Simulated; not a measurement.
# CeO2 (Fm-3m): seeking the equilibrium cell

Where does the pressure of CeO2 (Fm-3m) vanish?

Method: DFT PBE+U (U_eff = 5 eV on Ce 4f), scalar-relativistic, plane waves, PAW.

### 1 The system as given

It takes space group Fm-3m (No. 225, cubic). The conventional cell has a = 5.407 Å, b = 5.407 Å, c = 5.407 Å, α = 90.00°, β = 90.00°, γ = 90.00°. Ce (site symmetry m-3m) is surrounded by 8 O at 2.34 Å. O (site symmetry -43m) is surrounded by 4 Ce at 2.34 Å.

As a file:

```
Ce O
1.0
     0.00000    2.70365    2.70365
     2.70365    0.00000    2.70365
     2.70365    2.70365    0.00000
Ce O
1 2
Direct
  0.00000 0.00000 0.00000
  0.25000 0.25000 0.25000
  0.75000 0.75000 0.75000
```

### 2 First run, at the start cell

File input.yaml:

```yaml
crystal:
  lattice:
    - [0.0, 2.70365, 2.70365]
    - [2.70365, 0.0, 2.70365]
    - [2.70365, 2.70365, 0.0]
  atoms:
    - { symbol: Ce, position: [0.0, 0.0, 0.0] }
    - { symbol: O, position: [0.25, 0.25, 0.25] }
    - { symbol: O, position: [0.75, 0.75, 0.75] }
basis:
  ecutwfc: 420
  ecutrho_ratio: 4
kpoints:
  mp_grid: { grid: [12, 12, 12] }
hamiltonian:
  xc: pbe
  hubbard: { sites: [{ species: Ce, l: f, u_eff: 5.0 }] }
scf:
  occupations: { method: gaussian, width: 0.05 }
output:
  forces: true
  stress: true
  eigenvalues: true
  populations: true
  hubbard: { sites: [{ species: Ce, l: f }] }
```

Started as:

```
$ dft run input.yaml --threads 2 --pin off --max-ram 5120MiB --backend cpu --events-out ev --progress --plain --runs-dir out
```

After this run come: A new volume, run 2; A new volume, run 3.

Before running it: what results should come out? Wanted: volume; pressure; conventional cell; gap on the mesh.

**Answer**, as computed:

| quantity | value |
| --- | --- |
| volume | 13.653 Å³/atom |
| pressure | 0.00 GPa |
| conventional cell | a = 5.472 Å, b = 5.472 Å, c = 5.472 Å, α = 90.00°, β = 90.00°, γ = 90.00° |
| gap on the mesh | 2.27 eV |

**Reading.** The volume went from 13.18 to 13.65 Å³/atom (+3.6 %), where 0.00 GPa is left. Measured lattice constant a of CeO2: 5.40512 Å (90 K; powder; “Structure and Surface Relaxation of CeO2 Nanoparticles Unveiled by Combining Real and Reciprocal Space Total Scattering Analysis”, 2022, pmc:9565251). This calculation gives 5.472 Å (+1.2 %). 2 values of this kind are on record in papers (5.40512 to 5.411 Å); this one was drawn at random among those near their median, those with a stated uncertainty first. The calculation has no thermal expansion or zero-point motion. Spin–orbit coupling is left out, though the cell holds Ce; it splits the 4f levels.

**Sources of the measured values.**

From “Structure and Surface Relaxation of CeO2 Nanoparticles Unveiled by Combining Real and Reciprocal Space Total Scattering Analysis”, 2022, pmc:9565251, for a powder of CeO2 at 90 K: lattice constant a 5.40512 ± 0.00002 Å.

Cost: 3 timed runs behind this (PBE+U single point; inputs of 3 atoms) took 6.6 to 9.6 s of wall time each, on 2 threads of AMD EPYC 7R32 (Zen 2). The hosts were shared, and the program was a development build.
